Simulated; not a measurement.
Relaxation of a periodic cell of 25 atoms, Si₈O₁₆F (host SiO2, host structure P4_2/mnm, interstitial F), cell charge -1, to a largest force component of 0.03 eV/Å in at most 60 steps.

Computed with an electronic-structure code, DFT PBE-D3(BJ), scalar-relativistic, plane waves, PAW. Settings: PAW set soft_1, cutoff 420 eV, k mesh 2x2x2, gaussian smearing 0.02 eV, no spin polarisation.

```xyz
25
Lattice="-4.1593 -4.1593 0.0000 4.1593 -4.1593 0.0000 0.0000 0.0000 5.3226" Properties=species:S:1:pos:R:3:forces:R:3
Si 0.000 -4.159 0.000 0.74 -0.55 0.78
Si 2.080 -2.080 1.331 1.51 -0.01 0.42
O 1.274 -2.885 0.000 -0.17 0.36 -0.43
O 0.806 -0.806 1.331 0.42 -0.57 -0.15
O -1.274 -5.433 0.000 -0.13 0.37 -0.50
O 3.354 -3.354 1.331 -8.25 -15.82 -7.43
Si 0.000 -4.159 2.661 -0.01 -1.25 -0.54
Si 2.080 -2.080 3.992 0.57 0.84 -0.69
O 1.274 -2.885 2.661 -0.54 -0.29 0.25
O 0.806 -0.806 3.992 -0.41 -0.07 0.33
O -1.274 -5.433 2.661 -9.87 6.22 6.65
O 3.354 -3.354 3.992 -0.26 0.08 0.01
Si 0.000 0.000 0.000 -1.03 0.51 1.01
Si -2.080 -2.080 1.331 -1.26 0.19 0.32
O -2.885 -2.885 0.000 0.05 -0.37 -0.39
O 0.806 -4.965 1.331 6.11 10.18 -4.62
O -1.274 -1.274 0.000 -0.02 -0.68 -0.57
O -0.806 -3.354 1.331 -0.32 0.50 -0.15
Si 0.000 0.000 2.661 -0.15 1.02 -0.66
Si -2.080 -2.080 3.992 -0.44 -0.64 -0.53
O -2.885 -2.885 2.661 7.64 -3.98 4.58
O 0.806 -4.965 3.992 0.23 -0.07 0.06
O -1.274 -1.274 2.661 0.43 0.18 0.24
O -0.806 -3.354 3.992 0.33 0.10 0.28
F -0.073 -6.269 1.885 4.80 3.74 1.73
```

Task: Where does it end, and by what steps?

Result: The run converged. Limits of this set-up: coarse k mesh, charged cell in a uniform background, uncorrected. After 7 steps the energy has fallen by 9.523 eV; O11 moved furthest, 0.52 Å. The start is strongly strained (largest force component 16 eV/Å).

```csv
step,energy less start (eV),largest force component (eV/Å),accepted
0,0.0000,15.822,yes
1,-6.8558,5.972,yes
2,-8.6999,1.559,yes
3,-9.4191,0.576,yes
4,-9.5157,0.190,yes
5,-9.5227,0.039,yes
6,-9.5232,0.036,yes
7,-9.5234,0.003,yes
```

```xyz
25
Lattice="-4.1593 -4.1593 0.0000 4.1593 -4.1593 0.0000 0.0000 0.0000 5.3226" Properties=species:S:1:pos:R:3
Si 0.104 -4.116 -0.014
Si 2.196 -2.041 1.389
O 1.315 -2.826 -0.012
O 0.804 -0.859 1.304
O -1.238 -5.375 0.003
O 3.161 -3.690 1.242
Si 0.004 -4.195 2.647
Si 2.063 -2.000 4.018
O 1.324 -2.852 2.678
O 0.692 -0.846 4.019
O -1.574 -5.053 2.863
O 3.347 -3.323 3.956
Si -0.057 -0.066 -0.019
Si -2.068 -2.100 1.322
O -2.920 -2.931 0.015
O 1.047 -4.778 1.264
O -1.274 -1.379 -0.051
O -0.750 -3.348 1.313
Si -0.028 -0.049 2.626
Si -2.059 -2.169 3.985
O -2.773 -3.012 2.675
O 0.833 -5.008 3.957
O -1.255 -1.346 2.677
O -0.690 -3.298 4.020
F -0.276 -6.158 1.913
```

Whether the end is a true minimum wasn't checked by a vibrational analysis.

Time of the run: 54 s on 1 thread of Arm Neoverse V2 (shared host), peak memory 0.45 GiB.
